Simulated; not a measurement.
# WCl2 (triplet): from a generated start to a stationary point

Aim: relax a generated start of WCl2 (triplet) and see which bonds hold.

Computed with an electronic-structure code, Gaussian basis. Level: UKS PBE0/def2-TZVP.

### Step 1. The starting structure

3 atoms, charge 0, spin multiplicity 3.

Atoms are counted from 1 here; the program's logs count them from 0.

Bond lengths: W1–Cl2 2.085 Å, W1–Cl3 2.085 Å. Angles: Cl2–W1–Cl3 180.0°.

The start was built by rule and, where that kept it together, relaxed with GFN2-xTB. Sticks and bond lists go by distance. No spin-orbit coupling is included. Elements past krypton take def2 core potentials. 

### Step 2. Relaxation

in.yaml reads:

```yaml
crystal:
  periodic: [false, false, false]
  atoms:
    - {symbol: W, position_ang: [0.000000, 0.000000, 0.000000]}
    - {symbol: Cl, position_ang: [0.000000, 0.000000, 2.085117]}
    - {symbol: Cl, position_ang: [0.000000, 0.000000, -2.085117]}
basis:
  gaussian: {orbitals: def2-TZVP}
magnetization: {spin_polarized: true, initial_magnetization: 2}
hamiltonian: {xc: pbe0}
relax: {f_tol: 0.004, max_steps: 80}
```

Launch:

```
$ dft run in.yaml --threads 1 --pin off --events-out ev --progress --plain --max-ram 2176MiB
```

Standard output (excerpt; [...] marks lines left out):

```text
Functional definition: PBE0
  name "PBE0"
  cite "Adamo & Barone, J. Chem. Phys. 110, 6158 (1999) doi:10.1063/1.478522"
  cite "Perdew, Burke & Ernzerhof, Phys. Rev. Lett. 77, 3865 (1996) doi:10.1103/PhysRevLett.77.3865"
  parent pbe
[...]
936 factors; their error is unknown
[...]
mean field -26863.17219057 eV, -987.2033694913 hartree, gradient 2.4e-5 eV, S^2 2.016855; 3 other end points of the search recorded, 0 dependent functions left out
[...]
reference -26863.17221999 eV, -987.2033705726 hartree; 25, 23 occupied and 89, 91 virtual orbitals, 936 factors
relax step   1: F+E_penalty+E_count = -26863.17219057 eV  Δ(F+E_penalty+E_count) = +0.000e0 eV  max|allowed force component| = 3.682e0 eV/Å  Δτ_max = 0.0000 Å  (72 SCF iters, accepted)
[...]
relax step   5: F+E_penalty+E_count = -26863.58332826 eV  Δ(F+E_penalty+E_count) = -2.788e-5 eV  max|allowed force component| = 8.461e-3 eV/Å  Δτ_max = 0.0015 Å  (63 SCF iters, accepted)
[...]
relax step   6: F+E_penalty+E_count = -26863.58333141 eV  Δ(F+E_penalty+E_count) = -3.150e-6 eV  max|allowed force component| = 6.886e-4 eV/Å  Δτ_max = 0.0004 Å  (64 SCF iters, accepted)
936 factors; their error is unknown
[...]
mean field -26863.58333141 eV, -987.2184786384 hartree, gradient 4.5e-6 eV, S^2 2.018338; 3 other end points of the search recorded, 0 dependent functions left out
[...]
reference -26863.58336065 eV, -987.2184797130 hartree; 25, 23 occupied and 89, 91 virtual orbitals, 936 factors
Total energy: -26863.58336065 eV, -987.2184797130 hartree
Atom 0 at    -0.000000    -0.000000    -0.000000 Å, force    -0.000000     0.000000     0.000000 eV/Å
Atom 1 at     0.000000    -0.000000     2.207816 Å, force     0.000000    -0.000000    -0.000689 eV/Å
Atom 2 at     0.000000     0.000000    -2.207816 Å, force     0.000000    -0.000000     0.000689 eV/Å
Dipole moment:    -0.000000     0.000000     0.000000 e Å
```

Wall time 2.5 min (1 thread of Arm Neoverse V1, shared host); peak memory 0.42 GiB.

Relaxation path:

```
step  energy from step 1 (eV)  largest force component (eV/Å)
   1                   0.0000                          3.6817
   2                  -0.3242                          1.2439
   3                  -0.4015                          0.4811
   4                  -0.4111                          0.0264
   5                  -0.4111                          0.0085
   6                  -0.4111                          0.0007
```

Bonds that changed most:

```
  bond  before (Å)  after (Å)  change (Å)
W1–Cl2       2.085      2.208      +0.123
W1–Cl3       2.085      2.208      +0.123
```

Mulliken charges at the end point, from the report:

```
atom  value (e)
  W1       0.54
 Cl2      -0.27
 Cl3      -0.27
```

At the end: Bond lengths: W1–Cl2 2.208 Å, W1–Cl3 2.208 Å. Angles: Cl2–W1–Cl3 180.0°.

### Step 3. What came out

```
                  quantity           value
                     steps               6
             energy gained        0.411 eV
shift from the start (rms)         0.100 Å
              total energy  -26863.5834 eV
             dipole moment          0.00 D
                      ⟨S²⟩           2.018
```

**Reading.** The bonds of the start are those of the end. W1–Cl2 went from 2.085 to 2.208 Å. No vibrations were run, so this is a stationary point, not a proven minimum, and this spin need not be the ground state's.
